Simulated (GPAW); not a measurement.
# MnS (Fm-3m) in GPAW: notebook

Aim: see how the results for MnS move with the level of theory and the settings. Levels: PBEsol+D3(BJ)+ATM, PBEsol+D4. Tasks: relaxation of cell and atoms.

Everything below comes from runs of GPAW 26.7.0. Logs are shortened: lines on timing, memory, paths and dates and some standing lists are left out, and cuts for length are marked. The log counts tension as positive stress, the text compression.

## 1. The crystal as given

It takes space group Fm-3m (No. 225, cubic). Conventional cell: a = 5.209 Å, b = 5.209 Å, c = 5.209 Å, α = 90.00°, β = 90.00°, γ = 90.00°. Mn (site symmetry m-3m) has 6 S at 2.60 Å as nearest neighbours. S (site symmetry m-3m) is surrounded by 6 Mn at 2.60 Å.

## 2. Relaxation of cell and atoms, PBEsol+D3(BJ)+ATM, collinear spin, ferromagnetic start

The input, run.py:

```python
from ase import Atoms
from ase.calculators.mixing import SumCalculator
from ase.filters import FrechetCellFilter
from ase.io import write
from ase.optimize import BFGS
from dftd3.ase import DFTD3
from gpaw import GPAW, PW, setup_paths

setup_paths.insert(0, '.')

atoms = Atoms(['Mn', 'S'],
              cell=[[0.0, 2.6045, 2.6045],
                    [2.6045, 0.0, 2.6045],
                    [2.6045, 2.6045, 0.0]],
              scaled_positions=[[0.0, 0.0, 0.0],
                                [0.5, 0.5, 0.5]],
              pbc=True)
atoms.set_initial_magnetic_moments([4.0, 0.0])

calc = GPAW(mode=PW(600),
            xc='PBEsol',
            kpts={'size': (9, 9, 9), 'gamma': True},
            occupations={'name': 'fermi-dirac', 'width': 0.05},
            nbands=21,
            convergence={'density': 1e-05, 'forces': 0.0001},
            maxiter=150,
            txt='gpaw.txt')
atoms.calc = SumCalculator([calc, DFTD3(damping='d3bj', params_tweaks=dict(method='pbesol', atm=True))])
opt = BFGS(FrechetCellFilter(atoms), trajectory='relax.traj', logfile='-')
done = opt.run(fmax=0.02, steps=60)
calc.write('gs.gpw')
write('result.traj', atoms)
print('Converged:', done)
print('Cell:', atoms.cell.cellpar().round(4))
print('Volume:', round(atoms.get_volume(), 4))
print(atoms.get_scaled_positions().round(5))
```

Potentials or basis: PAW data sets generated in the run's folder for this functional, pw.

Launch:

```
> gpaw-setup -f PBEsol Mn S
> OMP_NUM_THREADS=1 python run.py
```

gpaw.txt:

```text
__  _  _
 | _ |_)|_||  |
 |__||  | ||/\| - 26.7.0

Input parameters:
  mode=PW(ecut=600.0),
  convergence={'density': 1e-05, 'forces': 0.0001},
  kpts=MonkhorstPack(size=(9, 9, 9), gamma=True),
  maxiter=150,
  nbands=21,
  occupations=Occupations(name='fermi-dirac', width=0.05),
  xc=XC(name='PBEsol')

Diagonalizing LCAO Hamiltonian
Converting LCAO to pw mode

               S

       Mn

Atoms  # Å, Bohr magnetons
|   | symbol |        x |        y |        z |    initial magnetic moments |
|---|--------|----------|----------|----------|-----------------------------|
| 0 |     Mn | 0.000000 | 0.000000 | 0.000000 | ( 0.0000,  0.0000,  4.0000) |
| 1 |      S | 2.604500 | 2.604500 | 2.604500 | ( 0.0000,  0.0000,  0.0000) |

Unit cell  # Å
| periodic |        x |        y |        z |  lengths |    angles |
|----------|----------|----------|----------|----------|-----------|
|      yes | 0.000000 | 2.604500 | 2.604500 | 3.683319 | 60.000000 |
|      yes | 2.604500 | 0.000000 | 2.604500 | 3.683319 | 60.000000 |
|      yes | 2.604500 | 2.604500 | 0.000000 | 3.683319 | 60.000000 |

Number of symmetries: 48
Symmetry operations  # r_c * U_cc + t_c -> r_c
|    | kind |            matrix            |
|----|------|------------------------------|
|  0 |  σ   |  1, 0, 0,  1, 0,-1,  1,-1, 0 |
|  1 |  C2  |  1, 0, 0,  1,-1, 0,  1, 0,-1 |
|  2 |  E   |  1, 0, 0,  0, 1, 0,  0, 0, 1 |
|  3 |  σ   |  1, 0, 0,  0, 0, 1,  0, 1, 0 |
|  4 |  C4  |  1, 0,-1,  1, 0, 0,  1,-1, 0 |
|  5 |  S6  |  1, 0,-1,  1,-1, 0,  1, 0, 0 |
|  6 |  σ   |  1, 0,-1,  0, 1,-1,  0, 0,-1 |
|  7 |  C3  |  1, 0,-1,  0, 0,-1,  0, 1,-1 |
|  8 |  S6  |  1,-1, 0,  1, 0, 0,  1, 0,-1 |
|  9 |  C4  |  1,-1, 0,  1, 0,-1,  1, 0, 0 |
| 10 |  C3  |  1,-1, 0,  0,-1, 1,  0,-1, 0 |
| 11 |  σ   |  1,-1, 0,  0,-1, 0,  0,-1, 1 |
| 12 |  σ   |  0, 1, 0,  1, 0, 0,  0, 0, 1 |
| 13 |  C4  |  0, 1, 0,  0, 1,-1, -1, 1, 0 |
| 14 |  C3  |  0, 1, 0,  0, 0, 1,  1, 0, 0 |
| 15 |  S6  |  0, 1, 0, -1, 1, 0,  0, 1,-1 |
| 16 |  C2  |  0, 1,-1,  1, 0,-1,  0, 0,-1 |
| 17 |  σ   |  0, 1,-1,  0, 1, 0, -1, 1, 0 |
| 18 |  S4  |  0, 1,-1,  0, 0,-1,  1, 0,-1 |
| 19 |  C4  |  0, 1,-1, -1, 1, 0,  0, 1, 0 |
| 20 |  C3  |  0, 0, 1,  1, 0, 0,  0, 1, 0 |
| 21 |  σ   |  0, 0, 1,  0, 1, 0,  1, 0, 0 |
[... 225 lines left out ...]
No gap
No difference between direct/indirect transitions

Stress tensor  # eV/Ang^3
|        x |        y |        z |
|----------|----------|----------|
| 0.044950 | 0.000000 | 0.000000 |
| 0.000000 | 0.044950 | 0.000000 |
| 0.000000 | 0.000000 | 0.044950 |

Forces  # eV/Ang
|       x |       y |       z |
|---------|---------|---------|
| 0.00000 | 0.00000 | 0.00000 |  # Mn   0
| 0.00000 | 0.00000 | 0.00000 |  # S    1

Interpolating wave functions to new cell

               S

       Mn

Atoms  # Å, Bohr magnetons
|   | symbol |        x |        y |        z |    initial magnetic moments |
|---|--------|----------|----------|----------|-----------------------------|
| 0 |     Mn | 0.000000 | 0.000000 | 0.000000 | ( 0.0000,  0.0000,  4.1205) |
| 1 |      S | 2.584012 | 2.584012 | 2.584012 | ( 0.0000,  0.0000,  0.0986) |

Unit cell  # Å
| periodic |         x |         y |         z |  lengths |    angles |
|----------|-----------|-----------|-----------|----------|-----------|
|      yes | -0.000000 |  2.584012 |  2.584012 | 3.654344 | 60.000000 |
|      yes |  2.584012 | -0.000000 |  2.584012 | 3.654344 | 60.000000 |
|      yes |  2.584012 |  2.584012 | -0.000000 | 3.654344 | 60.000000 |

Number of symmetries: 48
Symmetry operations  # r_c * U_cc + t_c -> r_c
|    | kind |            matrix            |
|----|------|------------------------------|
|  0 |  σ   |  1, 0, 0,  1, 0,-1,  1,-1, 0 |
|  1 |  C2  |  1, 0, 0,  1,-1, 0,  1, 0,-1 |
|  2 |  E   |  1, 0, 0,  0, 1, 0,  0, 0, 1 |
|  3 |  σ   |  1, 0, 0,  0, 0, 1,  0, 1, 0 |
|  4 |  C4  |  1, 0,-1,  1, 0, 0,  1,-1, 0 |
|  5 |  S6  |  1, 0,-1,  1,-1, 0,  1, 0, 0 |
|  6 |  σ   |  1, 0,-1,  0, 1,-1,  0, 0,-1 |
|  7 |  C3  |  1, 0,-1,  0, 0,-1,  0, 1,-1 |
|  8 |  S6  |  1,-1, 0,  1, 0, 0,  1, 0,-1 |
|  9 |  C4  |  1,-1, 0,  1, 0,-1,  1, 0, 0 |
| 10 |  C3  |  1,-1, 0,  0,-1, 1,  0,-1, 0 |
| 11 |  σ   |  1,-1, 0,  0,-1, 0,  0,-1, 1 |
| 12 |  σ   |  0, 1, 0,  1, 0, 0,  0, 0, 1 |
| 13 |  C4  |  0, 1, 0,  0, 1,-1, -1, 1, 0 |
| 14 |  C3  |  0, 1, 0,  0, 0, 1,  1, 0, 0 |
| 15 |  S6  |  0, 1, 0, -1, 1, 0,  0, 1,-1 |
| 16 |  C2  |  0, 1,-1,  1, 0,-1,  0, 0,-1 |
| 17 |  σ   |  0, 1,-1,  0, 1, 0, -1, 1, 0 |
| 18 |  S4  |  0, 1,-1,  0, 0,-1,  1, 0,-1 |
| 19 |  C4  |  0, 1,-1, -1, 1, 0,  0, 1, 0 |
| 20 |  C3  |  0, 0, 1,  1, 0, 0,  0, 1, 0 |
| 21 |  σ   |  0, 0, 1,  0, 1, 0,  1, 0, 0 |
[... 205 lines left out ...]
|        ... |               |           |               |           |
|          3 |       -43.197 |     1.000 |       -38.802 |     1.000 |
|          4 |        -7.579 |     1.000 |        -7.261 |     1.000 |
|          5 |         3.870 |     1.000 |         5.506 |     1.000 |
|          6 |         3.870 |     1.000 |         5.506 |     1.000 |
|          7 |         3.870 |     1.000 |         5.506 |     1.000 |
|          8 |         3.972 |     1.000 |         7.402 |     0.034 |
|          9 |         3.972 |     1.000 |         7.402 |     0.034 |
|         10 |         5.270 |     1.000 |         7.402 |     0.034 |
|         11 |         5.270 |     1.000 |         7.495 |     0.006 |
|         12 |         5.270 |     1.000 |         7.495 |     0.006 |
|         13 |         8.955 |     0.000 |         9.942 |     0.000 |
|         14 |        15.747 |     0.000 |        16.873 |     0.000 |
|         15 |        15.747 |     0.000 |        16.873 |     0.000 |
|         16 |        15.747 |     0.000 |        16.873 |     0.000 |
|         17 |        17.635 |     0.000 |        17.874 |     0.000 |
|        ... |               |           |               |           |
|         20 |        19.448 |     0.000 |        21.088 |     0.000 |

No gap
No difference between direct/indirect transitions

Stress tensor  # eV/Ang^3
|         x |         y |        z |
|-----------|-----------|----------|
|  0.038734 | -0.000000 | 0.000000 |
| -0.000000 |  0.038734 | 0.000000 |
|  0.000000 |  0.000000 | 0.038734 |

Forces  # eV/Ang
|       x |        y |        z |
|---------|----------|----------|
| 0.00000 | -0.00000 | -0.00000 |  # Mn   0
| 0.00000 |  0.00000 |  0.00000 |  # S    1

Interpolating wave functions to new cell

               S

       Mn

Atoms  # Å, Bohr magnetons
|   | symbol |        x |        y |        z |    initial magnetic moments |
|---|--------|----------|----------|----------|-----------------------------|
| 0 |     Mn | 0.000000 | 0.000000 | 0.000000 | ( 0.0000,  0.0000,  4.0745) |
| 1 |      S | 2.420446 | 2.420446 | 2.420446 | ( 0.0000,  0.0000,  0.0952) |

Unit cell  # Å
| periodic |        x |        y |        z |  lengths |    angles |
|----------|----------|----------|----------|----------|-----------|
|      yes | 0.000000 | 2.420446 | 2.420446 | 3.423028 | 60.000000 |
|      yes | 2.420446 | 0.000000 | 2.420446 | 3.423028 | 60.000000 |
|      yes | 2.420446 | 2.420446 | 0.000000 | 3.423028 | 60.000000 |

Number of symmetries: 48
Symmetry operations  # r_c * U_cc + t_c -> r_c
|    | kind |            matrix            |
|----|------|------------------------------|
|  0 |  σ   |  1, 0, 0,  1, 0,-1,  1,-1, 0 |
|  1 |  C2  |  1, 0, 0,  1,-1, 0,  1, 0,-1 |
|  2 |  E   |  1, 0, 0,  0, 1, 0,  0, 0, 1 |
|  3 |  σ   |  1, 0, 0,  0, 0, 1,  0, 1, 0 |
|  4 |  C4  |  1, 0,-1,  1, 0, 0,  1,-1, 0 |
|  5 |  S6  |  1, 0,-1,  1,-1, 0,  1, 0, 0 |
|  6 |  σ   |  1, 0,-1,  0, 1,-1,  0, 0,-1 |
|  7 |  C3  |  1, 0,-1,  0, 0,-1,  0, 1,-1 |
|  8 |  S6  |  1,-1, 0,  1, 0, 0,  1, 0,-1 |
|  9 |  C4  |  1,-1, 0,  1, 0,-1,  1, 0, 0 |
| 10 |  C3  |  1,-1, 0,  0,-1, 1,  0,-1, 0 |
| 11 |  σ   |  1,-1, 0,  0,-1, 0,  0,-1, 1 |
| 12 |  σ   |  0, 1, 0,  1, 0, 0,  0, 0, 1 |
| 13 |  C4  |  0, 1, 0,  0, 1,-1, -1, 1, 0 |
| 14 |  C3  |  0, 1, 0,  0, 0, 1,  1, 0, 0 |
| 15 |  S6  |  0, 1, 0, -1, 1, 0,  0, 1,-1 |
| 16 |  C2  |  0, 1,-1,  1, 0,-1,  0, 0,-1 |
| 17 |  σ   |  0, 1,-1,  0, 1, 0, -1, 1, 0 |
| 18 |  S4  |  0, 1,-1,  0, 0,-1,  1, 0,-1 |
| 19 |  C4  |  0, 1,-1, -1, 1, 0,  0, 1, 0 |
| 20 |  C3  |  0, 0, 1,  1, 0, 0,  0, 1, 0 |
| 21 |  σ   |  0, 0, 1,  0, 1, 0,  1, 0, 0 |
[... 242 lines left out ...]
               S

       Mn

Atoms  # Å, Bohr magnetons
|   | symbol |        x |        y |        z |    initial magnetic moments |
|---|--------|----------|----------|----------|-----------------------------|
| 0 |     Mn | 0.000000 | 0.000000 | 0.000000 | ( 0.0000,  0.0000,  3.5162) |
| 1 |      S | 2.452276 | 2.452276 | 2.452276 | ( 0.0000,  0.0000,  0.0678) |

Unit cell  # Å
| periodic |        x |        y |         z |  lengths |    angles |
|----------|----------|----------|-----------|----------|-----------|
|      yes | 0.000000 | 2.452276 |  2.452276 | 3.468042 | 60.000000 |
|      yes | 2.452276 | 0.000000 |  2.452276 | 3.468042 | 60.000000 |
|      yes | 2.452276 | 2.452276 | -0.000000 | 3.468042 | 60.000000 |

Number of symmetries: 48
Symmetry operations  # r_c * U_cc + t_c -> r_c
|    | kind |            matrix            |
|----|------|------------------------------|
|  0 |  σ   |  1, 0, 0,  1, 0,-1,  1,-1, 0 |
|  1 |  C2  |  1, 0, 0,  1,-1, 0,  1, 0,-1 |
|  2 |  E   |  1, 0, 0,  0, 1, 0,  0, 0, 1 |
|  3 |  σ   |  1, 0, 0,  0, 0, 1,  0, 1, 0 |
|  4 |  C4  |  1, 0,-1,  1, 0, 0,  1,-1, 0 |
|  5 |  S6  |  1, 0,-1,  1,-1, 0,  1, 0, 0 |
|  6 |  σ   |  1, 0,-1,  0, 1,-1,  0, 0,-1 |
|  7 |  C3  |  1, 0,-1,  0, 0,-1,  0, 1,-1 |
|  8 |  S6  |  1,-1, 0,  1, 0, 0,  1, 0,-1 |
|  9 |  C4  |  1,-1, 0,  1, 0,-1,  1, 0, 0 |
| 10 |  C3  |  1,-1, 0,  0,-1, 1,  0,-1, 0 |
| 11 |  σ   |  1,-1, 0,  0,-1, 0,  0,-1, 1 |
| 12 |  σ   |  0, 1, 0,  1, 0, 0,  0, 0, 1 |
| 13 |  C4  |  0, 1, 0,  0, 1,-1, -1, 1, 0 |
| 14 |  C3  |  0, 1, 0,  0, 0, 1,  1, 0, 0 |
| 15 |  S6  |  0, 1, 0, -1, 1, 0,  0, 1,-1 |
| 16 |  C2  |  0, 1,-1,  1, 0,-1,  0, 0,-1 |
| 17 |  σ   |  0, 1,-1,  0, 1, 0, -1, 1, 0 |
| 18 |  S4  |  0, 1,-1,  0, 0,-1,  1, 0,-1 |
| 19 |  C4  |  0, 1,-1, -1, 1, 0,  0, 1, 0 |
| 20 |  C3  |  0, 0, 1,  1, 0, 0,  0, 1, 0 |
| 21 |  σ   |  0, 0, 1,  0, 1, 0,  1, 0, 0 |
[... 241 lines left out ...]
               S

       Mn

Atoms  # Å, Bohr magnetons
|   | symbol |        x |        y |        z |    initial magnetic moments |
|---|--------|----------|----------|----------|-----------------------------|
| 0 |     Mn | 0.000000 | 0.000000 | 0.000000 | ( 0.0000,  0.0000,  3.5948) |
| 1 |      S | 2.441371 | 2.441371 | 2.441371 | ( 0.0000,  0.0000,  0.0608) |

Unit cell  # Å
| periodic |        x |        y |         z |  lengths |    angles |
|----------|----------|----------|-----------|----------|-----------|
|      yes | 0.000000 | 2.441371 |  2.441371 | 3.452620 | 60.000000 |
|      yes | 2.441371 | 0.000000 |  2.441371 | 3.452620 | 60.000000 |
|      yes | 2.441371 | 2.441371 | -0.000000 | 3.452620 | 60.000000 |

Number of symmetries: 48
Symmetry operations  # r_c * U_cc + t_c -> r_c
|    | kind |            matrix            |
|----|------|------------------------------|
|  0 |  σ   |  1, 0, 0,  1, 0,-1,  1,-1, 0 |
|  1 |  C2  |  1, 0, 0,  1,-1, 0,  1, 0,-1 |
|  2 |  E   |  1, 0, 0,  0, 1, 0,  0, 0, 1 |
|  3 |  σ   |  1, 0, 0,  0, 0, 1,  0, 1, 0 |
|  4 |  C4  |  1, 0,-1,  1, 0, 0,  1,-1, 0 |
|  5 |  S6  |  1, 0,-1,  1,-1, 0,  1, 0, 0 |
|  6 |  σ   |  1, 0,-1,  0, 1,-1,  0, 0,-1 |
|  7 |  C3  |  1, 0,-1,  0, 0,-1,  0, 1,-1 |
|  8 |  S6  |  1,-1, 0,  1, 0, 0,  1, 0,-1 |
|  9 |  C4  |  1,-1, 0,  1, 0,-1,  1, 0, 0 |
| 10 |  C3  |  1,-1, 0,  0,-1, 1,  0,-1, 0 |
| 11 |  σ   |  1,-1, 0,  0,-1, 0,  0,-1, 1 |
| 12 |  σ   |  0, 1, 0,  1, 0, 0,  0, 0, 1 |
| 13 |  C4  |  0, 1, 0,  0, 1,-1, -1, 1, 0 |
| 14 |  C3  |  0, 1, 0,  0, 0, 1,  1, 0, 0 |
| 15 |  S6  |  0, 1, 0, -1, 1, 0,  0, 1,-1 |
| 16 |  C2  |  0, 1,-1,  1, 0,-1,  0, 0,-1 |
| 17 |  σ   |  0, 1,-1,  0, 1, 0, -1, 1, 0 |
| 18 |  S4  |  0, 1,-1,  0, 0,-1,  1, 0,-1 |
| 19 |  C4  |  0, 1,-1, -1, 1, 0,  0, 1, 0 |
| 20 |  C3  |  0, 0, 1,  1, 0, 0,  0, 1, 0 |
| 21 |  σ   |  0, 0, 1,  0, 1, 0,  1, 0, 0 |
[... 225 lines left out ...]
Stress tensor  # eV/Ang^3
|         x |         y |         z |
|-----------|-----------|-----------|
| -0.018133 |  0.000000 | -0.000000 |
|  0.000000 | -0.018133 |  0.000000 |
| -0.000000 |  0.000000 | -0.018133 |

Forces  # eV/Ang
|       x |        y |        z |
|---------|----------|----------|
| 0.00000 |  0.00000 | -0.00000 |  # Mn   0
| 0.00000 | -0.00000 | -0.00000 |  # S    1

# Writing to gs.gpw (mode='')
```

Run time: 2.1 min. Hardware: 1 thread of Arm Neoverse V2, shared host; peak memory 0.28 GiB.

Results:

```
Free energy                            : -16.1296 eV
Relaxed volume                         : 14.55 Å³/atom
Relaxed cell                           : a = 3.453 Å, b = 3.453 Å, c = 3.453 Å, α = 60.00°, β = 60.00°, γ = 60.00°
Space group after relaxing (to 0.05 Å) : Fm-3m (No. 225)
Energy gained by relaxing              : 9.1 meV/atom
Ionic steps                            : 5
Pressure after relaxing                : 0.0 GPa
Band gap on the k mesh                 : none (metal or under the smearing width)
Net moment                             : 3.93 μB per cell
Site moments                           : Mn +3.57; S +0.06 μB
Dispersion energy per atom             : -0.274 eV
```

Step by step:
| step | energy change (eV) | largest force (eV/Å) | pressure (GPa) | volume (Å³) |
| --- | --- | --- | --- | --- |
| 1 | 0.0000 | 0.0000 | -10.03 | 35.33 |
| 2 | -0.0487 | 0.0000 | -9.16 | 34.51 |
| 3 | -0.0105 | 0.0000 | 2.78 | 28.36 |
| 4 | -0.0169 | 0.0000 | -1.39 | 29.49 |
| 5 | -0.0182 | 0.0000 | 0.05 | 29.10 |

Final structure:
```
Mn S
1.0
     0.00000    2.44137    2.44137
     2.44137    0.00000    2.44137
     2.44137    2.44137    0.00000
Mn S
1 1
Cartesian
  0.0000 0.0000 0.0000
  2.4414 2.4414 2.4414
```

Caveat: each step starts from the last one's moments, so a moment once lost doesn't come back; the real-space grid changes only in steps as the cell moves; the volume moved by over 15 % at a fixed basis, so the end points are rough; a cell with one magnetic atom can't hold antiferromagnetic order, which such compounds often take; semilocal functionals often make such compounds metallic where correlation or magnetic order opens a gap, which also shifts bond lengths; pairwise dispersion overbinds metals, which lowers pressure and volume.

## 3. Relaxation of cell and atoms, PBEsol+D4, collinear spin, ferromagnetic start

run.py, as its differences from that of step 2:

```diff
@@ -5,3 +5,3 @@
 from ase.optimize import BFGS
-from dftd3.ase import DFTD3
+from dftd4.ase import DFTD4
 from gpaw import GPAW, PW, setup_paths
@@ -27,3 +27,3 @@
             txt='gpaw.txt')
-atoms.calc = SumCalculator([calc, DFTD3(damping='d3bj', params_tweaks=dict(method='pbesol', atm=True))])
+atoms.calc = SumCalculator([calc, DFTD4(method='pbesol')])
 opt = BFGS(FrechetCellFilter(atoms), trajectory='relax.traj', logfile='-')
```

Potentials or basis: PAW data sets generated in the run's folder for this functional, pw.

Launch:

```
> gpaw-setup -f PBEsol Mn S
> OMP_NUM_THREADS=1 python run.py
```

Wall time 4.1 min (1 thread of Arm Neoverse V2, shared host); peak memory 0.35 GiB.

The run converged. Its results:

| Property | Result |
| --- | --- |
| Free energy | -16.1317 eV |
| Relaxed volume | 14.56 Å³/atom |
| Relaxed cell | a = 3.454 Å, b = 3.454 Å, c = 3.454 Å, α = 60.00°, β = 60.00°, γ = 60.00° |
| Space group after relaxing (to 0.05 Å) | Fm-3m (No. 225) |
| Energy gained by relaxing | 108.4 meV/atom |
| Ionic steps | 5 |
| Pressure after relaxing | 0.0 GPa |
| Band gap on the k mesh | none (metal or under the smearing width) |
| Net moment | 3.93 μB per cell |
| Site moments | Mn +3.57; S +0.06 μB |
| Dispersion energy per atom | -0.275 eV |

Step by step:
```csv
step,energy change (eV),largest force (eV/Å),pressure (GPa),volume (Å³)
1,0.0000,0.0000,-9.12,35.33
2,-0.0401,0.0000,-8.29,34.58
3,-0.2167,0.0000,0.35,29.04
4,-0.2169,0.0000,-0.30,29.21
5,-0.2169,0.0000,0.00,29.13
```

Final structure:
```
Mn S
1.0
     0.00000    2.44212    2.44212
     2.44212    0.00000    2.44212
     2.44212    2.44212    0.00000
Mn S
1 1
Direct
  0.00000 0.00000 0.00000
  0.50000 0.50000 0.50000
```

Levels at points of the mesh, in eV from the Fermi level:
Spin up:
| k point | band 10 | band 11 | band 12 | band 13 | band 14 | band 15 | band 16 | band 17 |
| --- | --- | --- | --- | --- | --- | --- | --- | --- |
| (0.00, 0.00, 0.00) | -3.21 | -2.07 | -2.07 | -2.07 | 3.32 | 9.05 | 9.05 | 9.05 |
Spin down:
```
           k point  band 6  band 7  band 8  band 9  band 10  band 11
(0.00, 0.00, 0.00)   -1.87   -1.87   -1.87   -0.39    -0.39    -0.39
```

Caveat: each step starts from the last one's moments, so a moment once lost doesn't come back; the real-space grid changes only in steps as the cell moves; the volume moved by over 15 % at a fixed basis, so the end points are rough; a cell with one magnetic atom can't hold antiferromagnetic order, which such compounds often take; semilocal functionals often make such compounds metallic where correlation or magnetic order opens a gap, which also shifts bond lengths; pairwise dispersion overbinds metals, which lowers pressure and volume. With open d or f shells a metallic result of PBEsol can be an artefact of self-interaction; +U or a hybrid may open a gap.
